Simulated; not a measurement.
# Sc2Pd: what a guessed cell relaxes into, part 2 of 2

The task: take a trial cell of Sc2Pd to zero force and stress.

DFT PBE, scalar-relativistic, plane waves, PAW. The steps go on from the part before.

## 4. Full relaxation

The end of the coarse run is made exact in the group found at a tolerance of 0.06 Å and reduced to its primitive cell.

input.yaml

```yaml
crystal:
  lattice:
    - [0.0, 3.2467293257, 3.2467293257]
    - [3.2467293257, 0.0, 3.2467293257]
    - [3.2467293257, 3.2467293257, 0.0]
  atoms:
    - { symbol: Sc, position: [0.25, 0.25, 0.25] }
    - { symbol: Sc, position: [0.75, 0.75, 0.75] }
    - { symbol: Pd, position: [0.0, 0.0, 0.0] }
basis:
  ecutwfc: 420
kpoints:
  mp_grid: { grid: [12, 12, 12] }
hamiltonian:
  xc: pbe
scf:
  occupations: { method: gaussian, width: 0.1 }
output:
  forces: true
  stress: true
  eigenvalues: true
relax:
  adjacent_minimum: "off"
  f_tol: 0.01
  max_steps: 80
  cell: { stress_tol: 0.05 }
```

The run is started by

```console
$ dft run input.yaml --threads 1 --pin off --max-ram 2048MiB --backend cpu --events-out ev --progress --plain --runs-dir out
```

Log:

```text
Warning: RAYON_NUM_THREADS=1 ignored (pool sized by the plan → 1); use --threads N
Engine: dft, x86_64-unknown-linux-gnu
Pseudopotentials: kind: paw
Pseudopotential: Sc, paw, valence charge 11, recommended cutoff 420 eV (normal), Sc.paw
Pseudopotential: Pd, paw, valence charge 18, recommended cutoff 420 eV (normal), Pd.paw
Functional definition: PBE
  parameter kappa = 0.804
  parameter beta = 0.06672455060314922
  exchange = pbe_x(kappa = kappa, mu = beta*pi^2/3)
  correlation = pbe_c(beta = beta)
Crystal: 3 atoms, lattice volume = 68.449 Å³
Basis set: ecut = 420 eV, 1363 PW (Γ), exchange–correlation on 64×64×64 points (8 copies of the dense FFT grid, shifted against one another)
Bands: 24, of which v1, the nominal top of the filled ones, is band 20 counted from 1 (19 counted from 0)
Symmetry: 48 space group operations
Space group: Fm-3m (ITA 225), of the structure as read, at distance tolerance 4.1e-5 Å
k-points: 72 of 1728
Non-local potential: Sc, projectors of the file, l = 0: 3, l = 1: 2, l = 2: 3, l = 3: 1
Non-local potential: Pd, projectors of the file, l = 0: 2, l = 1: 2, l = 2: 2, l = 3: 1
PAW form: soft (Blöchl's): semilocal exchange-correlation on the pseudo side does not see the compensation charge
PAW one-centre angular grid: Sc, 590 points (default); XC on 64 Gauss nodes
PAW one-centre angular grid: Pd, 590 points (default); XC on 64 Gauss nodes
Initial density: superposition of atomic densities (neutral atoms: chi_scale 0, normalization atom), corrected by the library's trained network
Initial wavefunctions: pseudopotential atomic-orbital guess
Functional: x = pbe(κ = 0.804, μ = 0.2195149727645171), c = pbe(β = 0.06672455060314922)
SCF iter   1: F=—  HF=-11245.818873 eV  |F-HF|=—  |Δ(HF+E_count)|=         —  Δρ=3.87e-3  dr2=7.46e-3  ethr=1.77e-3  ⟨swp⟩=4.0  Hψ=6186  notcnv=0
preconditioner: auto → Kerker (q_TF=auto, 2.495 Å⁻¹)  [metal: Δε(μ)=0.056 eV  Ē_g=3.892 eV  σ=0.100 eV  W_gap=0.30  n_scr=14 (ndim 8)  ℏωp=18.0 eV  f_vac=0.000  D(μ)=3.12/eV (n_scr^D=26)]
SCF iter   2: F=—  HF=-11245.819143 eV  |F-HF|=—  |Δ(HF+E_count)|=   2.71e-4  Δρ=1.96e-3  dr2=1.11e-3  ethr=1.87e-5  ⟨swp⟩=2.3  Hψ=3118  notcnv=0
SCF iter   3: F=—  HF=-11245.819269 eV  |F-HF|=—  |Δ(HF+E_count)|=   1.26e-4  Δρ=1.10e-3  dr2=4.25e-4  ethr=2.78e-6  ⟨swp⟩=2.0  Hψ=2109  notcnv=0
SCF iter   4: F=—  HF=-11245.819413 eV  |F-HF|=—  |Δ(HF+E_count)|=   1.43e-4  Δρ=1.89e-4  dr2=1.72e-5  ethr=1.06e-6  ⟨swp⟩=2.0  Hψ=2211  notcnv=0
SCF iter   5: F=—  HF=-11245.819430 eV  |F-HF|=—  |Δ(HF+E_count)|=   1.75e-5  Δρ=4.15e-5  dr2=1.41e-6  ethr=4.29e-8  ⟨swp⟩=2.0  Hψ=2281  notcnv=0
SCF iter   6: F=-11245.819431 eV  HF=-11245.819431 eV  |F-HF|=5.28e-9  |Δ(HF+E_count)|=   5.24e-7  Δρ=9.23e-6  dr2=8.12e-8  ethr=2.50e-10  ⟨swp⟩=3.1  Hψ=6122  notcnv=0
SCF 1 converged in 6 iterations: F = -11245.819431 eV  dr2 = 8.12e-8
relax step   1: F+E_penalty+E_count = -11245.81943090 eV  Δ(F+E_penalty+E_count) = +0.000e0 eV  max|allowed force component| = 1.156e-17 eV/Å  Δτ_max = 0.0000 Å  P = -0.077 GPa  Ω = 68.449 Å³  (6 SCF iters, dr2 threshold 1.00e-7 eV, accepted)
Crystal: 3 atoms, lattice volume = 68.323 Å³
Initial density: handed on by an earlier stage of this run
Initial wavefunctions: those handed on with the density
iter 1 solved again at ethr=7.32e-7 eV; its pass at ethr=3.10e-3 eV (dr2=2.93e-4 eV) is discarded
SCF iter   1: F=—  HF=-11245.819509 eV  |F-HF|=—  |Δ(HF+E_count)|=         —  Δρ=5.04e-4  dr2=3.26e-4  ethr=7.32e-7  ⟨swp⟩=1.0  Hψ=7599  notcnv=0
preconditioner: auto → Kerker (q_TF=auto, 2.495 Å⁻¹)  [metal: Δε(μ)=0.054 eV  Ē_g=3.920 eV  σ=0.100 eV  W_gap=0.30  n_scr=14 (ndim 8)  ℏωp=18.0 eV  f_vac=0.000  D(μ)=3.13/eV (n_scr^D=26)]
SCF iter   2: F=—  HF=-11245.819470 eV  |F-HF|=—  |Δ(HF+E_count)|=   3.86e-5  Δρ=2.60e-4  dr2=3.36e-5  ethr=7.32e-7  ⟨swp⟩=2.0  Hψ=2273  notcnv=0
SCF iter   3: F=—  HF=-11245.819466 eV  |F-HF|=—  |Δ(HF+E_count)|=   4.69e-6  Δρ=7.62e-5  dr2=3.18e-6  ethr=8.41e-8  ⟨swp⟩=2.0  Hψ=2116  notcnv=0
SCF iter   4: F=—  HF=-11245.819463 eV  |F-HF|=—  |Δ(HF+E_count)|=   2.51e-6  Δρ=1.20e-5  dr2=6.17e-8  ethr=7.96e-9  ⟨swp⟩=2.0  Hψ=3102  notcnv=0
SCF iter   5: F=-11245.819463 eV  HF=-11245.819463 eV  |F-HF|=3.03e-9  |Δ(HF+E_count)|=  9.35e-10  Δρ=2.73e-6  dr2=4.21e-9  ethr=3.69e-11  ⟨swp⟩=4.0  Hψ=6413  notcnv=0
SCF 2 converged in 5 iterations: F = -11245.819463 eV  dr2 = 4.21e-9
relax step   2: F+E_penalty+E_count = -11245.81946322 eV  Δ(F+E_penalty+E_count) = -3.232e-5 eV  max|allowed force component| = 2.776e-17 eV/Å  Δτ_max = 0.0000 Å  P = +0.063 GPa  Ω = 68.323 Å³  energy of the carried Pulay correction = +2.672e-5 eV  (5 SCF iters, dr2 threshold 1.47e-8 eV, accepted)
Crystal: 3 atoms, lattice volume = 68.380 Å³
iter 1 solved again at ethr=1.47e-7 eV; its pass at ethr=3.10e-3 eV (dr2=5.87e-5 eV) is discarded
SCF iter   1: F=—  HF=-11245.819472 eV  |F-HF|=—  |Δ(HF+E_count)|=         —  Δρ=2.25e-4  dr2=6.56e-5  ethr=1.47e-7  ⟨swp⟩=1.0  Hψ=7606  notcnv=0
preconditioner: auto → Kerker (q_TF=auto, 2.495 Å⁻¹)  [metal: Δε(μ)=0.054 eV  Ē_g=3.927 eV  σ=0.100 eV  W_gap=0.30  n_scr=14 (ndim 8)  ℏωp=18.0 eV  f_vac=0.000  D(μ)=3.14/eV (n_scr^D=26)]
SCF iter   2: F=—  HF=-11245.819470 eV  |F-HF|=—  |Δ(HF+E_count)|=   1.88e-6  Δρ=1.17e-4  dr2=6.71e-6  ethr=1.47e-7  ⟨swp⟩=2.0  Hψ=2271  notcnv=0
SCF iter   3: F=—  HF=-11245.819463 eV  |F-HF|=—  |Δ(HF+E_count)|=   7.88e-6  Δρ=3.44e-5  dr2=6.66e-7  ethr=1.68e-8  ⟨swp⟩=2.0  Hψ=2116  notcnv=0
SCF iter   4: F=—  HF=-11245.819462 eV  |F-HF|=—  |Δ(HF+E_count)|=   1.54e-7  Δρ=5.39e-6  dr2=1.30e-8  ethr=1.67e-9  ⟨swp⟩=2.0  Hψ=3102  notcnv=0
SCF iter   5: F=-11245.819462 eV  HF=-11245.819462 eV  |F-HF|=2.20e-10  |Δ(HF+E_count)|=   2.37e-9  Δρ=1.08e-6  dr2=8.50e-10  ethr=2.49e-11  ⟨swp⟩=4.0  Hψ=5355  notcnv=0
SCF 3 converged in 5 iterations: F = -11245.819462 eV  dr2 = 8.50e-10
relax step   3: F+E_penalty+E_count = -11245.81946235 eV  Δ(F+E_penalty+E_count) = +8.749e-7 eV  max|allowed force component| = 5.551e-17 eV/Å  Δτ_max = 0.0000 Å  P = -0.000 GPa  Ω = 68.380 Å³  energy of the carried Pulay correction = +1.467e-5 eV  (5 SCF iters, dr2 threshold 9.96e-9 eV, accepted)
Initial wavefunctions: pseudopotential atomic-orbital guess (no wavefunctions were taken with the density)
iter 1 solved again at ethr=7.32e-8 eV; its pass at ethr=3.10e-3 eV (dr2=2.93e-5 eV) is discarded
SCF iter   1: F=—  HF=-11245.819449 eV  |F-HF|=—  |Δ(HF+E_count)|=         —  Δρ=1.95e-6  dr2=9.68e-10  ethr=7.32e-8  ⟨swp⟩=3.0  Hψ=10826  notcnv=0
eigensolver tolerance schedule: the retry pair's looser diagonalisation over-reported the residual by 30268.85 of it (diagonalisation noise at 2.51 of the residual, at the tolerance the schedule requests for it); recorded, not acted on — ethr = c·dr2/N_el stays at c = 1.0e-1
preconditioner: auto → Kerker (q_TF=auto, 2.495 Å⁻¹)  [metal: Δε(μ)=0.054 eV  Ē_g=3.924 eV  σ=0.100 eV  W_gap=0.30  n_scr=14 (ndim 8)  ℏωp=18.0 eV  f_vac=0.000  D(μ)=3.14/eV (n_scr^D=26)]
SCF iter   2: F=—  HF=-11245.819450 eV  |F-HF|=—  |Δ(HF+E_count)|=   7.51e-7  Δρ=1.17e-6  dr2=5.38e-10  ethr=2.42e-12  ⟨swp⟩=3.2  Hψ=4115  notcnv=0
SCF iter   3: F=—  HF=-11245.819450 eV  |F-HF|=—  |Δ(HF+E_count)|=  2.91e-11  Δρ=5.58e-7  dr2=3.77e-10  ethr=1.34e-12  ⟨swp⟩=2.0  Hψ=2217  notcnv=0
SCF iter   4: F=-11245.819450 eV  HF=-11245.819450 eV  |F-HF|=1.09e-11  |Δ(HF+E_count)|=  5.09e-11  Δρ=1.38e-7  dr2=2.85e-11  ethr=1.00e-12  ⟨swp⟩=4.3  Hψ=7566  notcnv=0
SCF 4 converged in 4 iterations: F = -11245.819450 eV  dr2 = 2.85e-11
relax step   4: F+E_penalty+E_count = -11245.81945002 eV  Δ(F+E_penalty+E_count) = +1.233e-5 eV  max|allowed force component| = 1.234e-17 eV/Å  Δτ_max = 0.0000 Å  P = -0.000 GPa  Ω = 68.380 Å³  stress off target by 1.19e-4 GPa  SCF on the basis re-selected at this cell (its energy is not comparable with the rows above)  (4 SCF iters)
basis re-selected at this cell: Δ(F+E_penalty+E_count) = +1.233e-5 eV, ΔP = +0.000 GPa vs the last step (what re-selecting the basis moved, of the pressure what is left beyond the Pulay correction that the steps carried, after the strain that the cell walked since its last selection, with what the two solves' SCF thresholds leave and, on support functions, any second-order correction that the steps lacked; it is no measure of the basis error at this ecutwfc). This SCF's stress stands 1.19e-4 GPa from its target on what of the cell is left free (relax.cell.stress_tol is 5.00e-2 GPa) and its largest allowed force component is 1.23e-17 eV/Å (relax.f_tol is 1.00e-2 eV/Å): within both
SCF converged after 4 iterations
Free energy (F): -11245.819450 eV
Harris-Foulkes:  -11245.819450 eV  (|F-HF|=1.09e-11)
Internal energy: -11245.803745 eV  (E = F + TS)
E sigma→0 (E₀):  -11245.811598 eV
Entropy (-TS):   -0.015705 eV (-5.235 meV/atom)
Fermi energy:    11.143437 eV
--- Per-component energies (eV) ---
  E_band       = -622.281443
  E_kinetic    = 1035.125288
  E_local      = -4488.294644  (includes V_loc(G=0)·N_el)
  E_nonlocal   = 379.080164
  E_hartree    = 1741.427913
  E_xc         = -378.213674
  E_vxc        = -471.036954  (∫ρ·V_xc dr)
  E_paw        = -5659.669902  (= ΣΔE_a)
  E_vpaw       = -560.011033  (= ΣTr[D̂ρ^β])
  E_aug_tail   = 0.000191  (compensation charges beyond the density's cutoff)
  E_ewald      = -3875.259081
  E_smearing   = -0.015705  (= −TS)
  E_closure    = 0.000000  (closes the sum)
  Σ components = -11245.819450   (vs F -11245.819450, Δ=0.00e0)
--- Forces (eV/Å), atoms counted from 1 ---
  atom   1  Sc    -0.00000000     0.00000000     0.00000000
  atom   2  Sc     0.00000000    -0.00000000    -0.00000000
  atom   3  Pd     0.00000000    -0.00000000     0.00000000
  max |Σ_I F_I| component: 1.85e-17 eV/Å
--- Stress (GPa, compression-positive) ---
       -0.000119       0.000000       0.000000
        0.000000      -0.000119      -0.000000
        0.000000       0.000000      -0.000119
  P = ⅓ Tr σ = -0.0001 GPa (-0.001 kbar)
--- Band table (eV; the first three rows and the last of 72) ---
  k-point 0: bands = ["-74.1524", "-39.8543", "-39.8543", "-39.8543", "-38.8290", "-38.7660", "-17.5102", "-17.5102", "-17.5102", "-17.3333", "-17.3333", "-17.3333", "5.3550", "7.2874", "7.2874", "7.4320", "7.4320", "7.4320", "10.4588", "10.4588", "10.4588", "11.8537", "11.8537", "14.1585"]
  k-point 1: bands = ["-74.1524", "-39.8549", "-39.8543", "-39.8543", "-38.8273", "-38.7670", "-17.5072", "-17.5072", "-17.5072", "-17.3375", "-17.3364", "-17.3364", "5.4413", "7.2990", "7.2990", "7.4203", "7.4299", "7.4299", "10.4070", "10.5057", "10.5057", "11.8642", "11.8642", "14.0476"]
  k-point 2: bands = ["-74.1524", "-39.8564", "-39.8543", "-39.8543", "-38.8225", "-38.7700", "-17.4988", "-17.4986", "-17.4986", "-17.3492", "-17.3456", "-17.3456", "5.6926", "7.3290", "7.3290", "7.3946", "7.4269", "7.4269", "10.2474", "10.6384", "10.6384", "11.9019", "11.9019", "13.7619"]
  k-point 71: bands = ["-74.1524", "-39.8599", "-39.8599", "-39.8546", "-38.7911", "-38.7911", "-17.5506", "-17.5431", "-17.4241", "-17.4241", "-17.3086", "-17.3053", "7.1357", "7.1357", "7.2204", "7.4758", "7.6894", "8.4936", "10.1574", "10.1574", "11.2347", "11.9257", "11.9257", "12.3115"]
--- Relaxed structure (3 steps of the walk, 3 accepted, 1 SCFs on fresh bases) ---
  F+E_penalty+E_count = -11245.81945002 eV   max|allowed force component| = 1.234e-17 eV/Å   (the final SCF, on the basis selected at the relaxed cell)
  cell:  # Å, volume = 68.3797 Å³
    - [-1.990379700349839e-34, 3.245630849696652, 3.245630849696652]
    - [3.245630849696652, -2.2769943772002167e-34, 3.245630849696652]
    - [3.245630849696652, 3.245630849696652, -2.2292252643918205e-35]
  atoms:
    - { symbol: Sc, position: [0.25000000000000006, 0.25000000000000006, 0.25000000000000006] }
    - { symbol: Sc, position: [0.7500000000000002, 0.7500000000000002, 0.7500000000000002] }
    - { symbol: Pd, position: [3.6417898313472326e-35, -3.14746417025238e-35, -2.269521199245377e-35] }
```

It took 16 s on 1 thread of Intel Xeon Platinum 8488C (Sapphire Rapids), shared host; peak memory 0.48 GiB.

Step by step:

```csv
step,energy from step 1 (eV/cell),largest force component (eV/Å),pressure (GPa),volume (Å³)
1,0.0000,0.0000,-0.08,68.45
2,0.0000,0.0000,0.06,68.32
3,0.0000,0.0000,0.00,68.38
4,0.0000,0.0000,0.00,68.38
```

Step 1 is the start. Step 4 repeats the geometry before it on a plane-wave basis chosen anew for that cell, so its energy need not be comparable with the rows above.

Lengths and angles in the start's conventional setting:

|  | before | after | change |
| --- | --- | --- | --- |
| a (Å) | 6.493 | 6.491 | 0.0 % |
| b (Å) | 6.493 | 6.491 | 0.0 % |
| c (Å) | 6.493 | 6.491 | 0.0 % |
| volume (Å³/atom) | 22.82 | 22.79 | -0.1 % |
| shortest distance (Å) | 2.812 | 2.811 | 0.0 % |
| space group (0.01 Å) | Fm-3m | Fm-3m | same |

Forces and stress were held to the start's 48 operations: a distortion of lower symmetry was not tested.

## 5. Changed: n_extra_bands 8, preconditioner resta

input.yaml

```yaml
crystal:
  lattice:
    - [0.0, 3.2456308497, 3.2456308497]
    - [3.2456308497, 0.0, 3.2456308497]
    - [3.2456308497, 3.2456308497, 0.0]
  atoms:
    - { symbol: Sc, position: [0.25, 0.25, 0.25] }
    - { symbol: Sc, position: [0.75, 0.75, 0.75] }
    - { symbol: Pd, position: [0.0, 0.0, 0.0] }
basis:
  ecutwfc: 420
kpoints:
  mp_grid: { grid: [12, 12, 12] }
hamiltonian:
  xc: pbe
scf:
  occupations: { method: gaussian, width: 0.1 }
  n_extra_bands: 8
  mixing: { preconditioner: resta }
output:
  forces: true
  eigenvalues: true
  stress: true
```

The run is started by

```console
$ dft run input.yaml --threads 1 --pin off --max-ram 2048MiB --backend cpu --events-out ev --progress --plain --runs-dir out
```

Log:

```text
Warning: RAYON_NUM_THREADS=1 ignored (pool sized by the plan → 1); use --threads N
scf.n_extra_bands = 8 over 20 filled bands (N_el = 40.0): the run solves 28 bands
[... 9 set-up lines as earlier in the session ...]
Crystal: 3 atoms, lattice volume = 68.380 Å³
Basis set: ecut = 420 eV, 1363 PW (Γ), exchange–correlation on 64×64×64 points (8 copies of the dense FFT grid, shifted against one another)
Bands: 28, of which v1, the nominal top of the filled ones, is band 20 counted from 1 (19 counted from 0)
[... 2 set-up lines as earlier in the session ...]
k-points: 72 of 1728
[... 8 set-up lines as earlier in the session ...]
SCF iter   1: F=—  HF=-11245.818649 eV  |F-HF|=—  |Δ(HF+E_count)|=         —  Δρ=3.89e-3  dr2=7.56e-3  ethr=1.77e-3  ⟨swp⟩=4.1  Hψ=7167  notcnv=0
preconditioner: resta → none: no Penn estimate of ε∞ (the spectrum reads as a metal's), so the residual is mixed unfiltered; type scf.mixing.eps_inf to filter at a value of your own  [metal: Δε(μ)=0.056 eV  Ē_g=4.650 eV  σ=0.100 eV  W_gap=0.31  ℏωp=18.0 eV]
SCF iter   2: F=—  HF=-11245.823232 eV  |F-HF|=—  |Δ(HF+E_count)|=   4.58e-3  Δρ=5.17e-3  dr2=2.74e-2  ethr=1.89e-5  ⟨swp⟩=2.1  Hψ=3429  notcnv=0
SCF iter   3: F=—  HF=-11245.819441 eV  |F-HF|=—  |Δ(HF+E_count)|=   3.79e-3  Δρ=1.70e-3  dr2=1.60e-3  ethr=1.89e-5  ⟨swp⟩=2.0  Hψ=2458  notcnv=0
SCF iter   4: F=—  HF=-11245.819447 eV  |F-HF|=—  |Δ(HF+E_count)|=   5.76e-6  Δρ=2.80e-4  dr2=4.98e-5  ethr=4.00e-6  ⟨swp⟩=2.0  Hψ=2108  notcnv=0
SCF iter   5: F=—  HF=-11245.819450 eV  |F-HF|=—  |Δ(HF+E_count)|=   2.84e-6  Δρ=5.37e-5  dr2=8.78e-7  ethr=1.24e-7  ⟨swp⟩=2.1  Hψ=2409  notcnv=0
SCF iter   6: F=—  HF=-11245.819450 eV  |F-HF|=—  |Δ(HF+E_count)|=   3.32e-7  Δρ=1.28e-5  dr2=1.30e-7  ethr=2.50e-10  ⟨swp⟩=7.0  Hψ=7771  notcnv=0
SCF iter   7: F=-11245.819450 eV  HF=-11245.819450 eV  |F-HF|=2.54e-9  |Δ(HF+E_count)|=   1.46e-8  Δρ=2.57e-6  dr2=3.76e-9  ethr=2.50e-10  ⟨swp⟩=3.6  Hψ=5270  notcnv=0
SCF 1 converged in 7 iterations: F = -11245.819450 eV  dr2 = 3.76e-9
SCF converged after 7 iterations
Free energy (F): -11245.819450 eV
Harris-Foulkes:  -11245.819450 eV  (|F-HF|=2.54e-9)
Internal energy: -11245.803745 eV  (E = F + TS)
E sigma→0 (E₀):  -11245.811597 eV
Entropy (-TS):   -0.015705 eV (-5.235 meV/atom)
Fermi energy:    11.143432 eV
--- Per-component energies (eV) ---
  E_band       = -622.282185
  E_kinetic    = 1035.125633
  E_local      = -4488.297764  (includes V_loc(G=0)·N_el)
  E_nonlocal   = 379.080742
  E_hartree    = 1741.430469
  E_xc         = -378.213677
  E_vxc        = -471.036955  (∫ρ·V_xc dr)
  E_paw        = -5659.670258  (= ΣΔE_a)
  E_vpaw       = -560.011348  (= ΣTr[D̂ρ^β])
  E_aug_tail   = 0.000191  (compensation charges beyond the density's cutoff)
  E_ewald      = -3875.259081
  E_smearing   = -0.015705  (= −TS)
  E_closure    = 0.000000  (closes the sum)
  Σ components = -11245.819450   (vs F -11245.819450, Δ=0.00e0)
--- Forces (eV/Å), atoms counted from 1 ---
  atom   1  Sc     0.00000000     0.00000000     0.00000000
  atom   2  Sc    -0.00000000    -0.00000000    -0.00000000
  atom   3  Pd    -0.00000000    -0.00000000     0.00000000
  max |Σ_I F_I| component: 1.04e-17 eV/Å
--- Stress (GPa, compression-positive) ---
       -0.000129       0.000000      -0.000000
       -0.000000      -0.000129      -0.000000
        0.000000       0.000000      -0.000129
  P = ⅓ Tr σ = -0.0001 GPa (-0.001 kbar)
--- Band table (eV; the first three rows and the last of 72) ---
  k-point 0: bands = ["-74.1524", "-39.8544", "-39.8544", "-39.8544", "-38.8290", "-38.7660", "-17.5102", "-17.5102", "-17.5102", "-17.3333", "-17.3333", "-17.3333", "5.3550", "7.2874", "7.2874", "7.4319", "7.4319", "7.4319", "10.4588", "10.4588", "10.4588", "11.8537", "11.8537", "14.1585", "14.1585", "14.1585", "14.7886", "14.7886"]
  k-point 1: bands = ["-74.1524", "-39.8549", "-39.8544", "-39.8544", "-38.8273", "-38.7670", "-17.5072", "-17.5072", "-17.5072", "-17.3375", "-17.3365", "-17.3365", "5.4413", "7.2990", "7.2990", "7.4202", "7.4299", "7.4299", "10.4070", "10.5057", "10.5057", "11.8642", "11.8642", "14.0476", "14.1020", "14.1020", "14.6886", "14.6886"]
  k-point 2: bands = ["-74.1524", "-39.8565", "-39.8544", "-39.8544", "-38.8226", "-38.7700", "-17.4988", "-17.4986", "-17.4986", "-17.3492", "-17.3456", "-17.3456", "5.6926", "7.3289", "7.3289", "7.3946", "7.4268", "7.4268", "10.2474", "10.6384", "10.6384", "11.9019", "11.9019", "13.7619", "13.9318", "13.9318", "14.4300", "14.4300"]
  k-point 71: bands = ["-74.1524", "-39.8599", "-39.8599", "-39.8547", "-38.7911", "-38.7911", "-17.5506", "-17.5431", "-17.4241", "-17.4241", "-17.3086", "-17.3053", "7.1357", "7.1357", "7.2204", "7.4758", "7.6894", "8.4936", "10.1573", "10.1573", "11.2347", "11.9257", "11.9257", "12.3115", "13.3084", "13.3084", "13.4142", "13.5218"]
```

Wall time 4.6 s (1 thread of Intel Xeon Platinum 8488C (Sapphire Rapids), shared host); peak memory 0.46 GiB.

```
    run     ending  energy change  pressure (GPa)  gap (eV)  force (eV/Å)  cycles   time
 step 4  converged              0             0.0      0.00          0.00       -   16 s
variant  converged   0.0 meV/atom             0.0      0.00          0.00       7  4.6 s
```

The changed band count and mixing doesn't alter the result here (within 0.5 meV/atom).

## 6. What came out

This closing draws on all 2 parts. Changes of volume or cell count from the first structure of part 1.

```
                              quantity                                                                      value
symmetry at the end (tolerance 0.05 Å)                                                space group Fm-3m (No. 225)
                     conventional cell  a = 6.491 Å, b = 6.491 Å, c = 6.491 Å, α = 90.00°, β = 90.00°, γ = 90.00°
                                volume                                                              22.79 Å³/atom
              energy over the elements                                                              -0.45 eV/atom
                       gap on the mesh                                                               none (metal)
```

The space group Fm-3m (No. 225) is kept, and the volume per atom grows by 49.2 % from the first guess. A negative formation energy is needed for stability but isn't enough; other structures and compounds were not set against it here. No finished test with a distortion of lower symmetry is shown, so the end may be a saddle point.
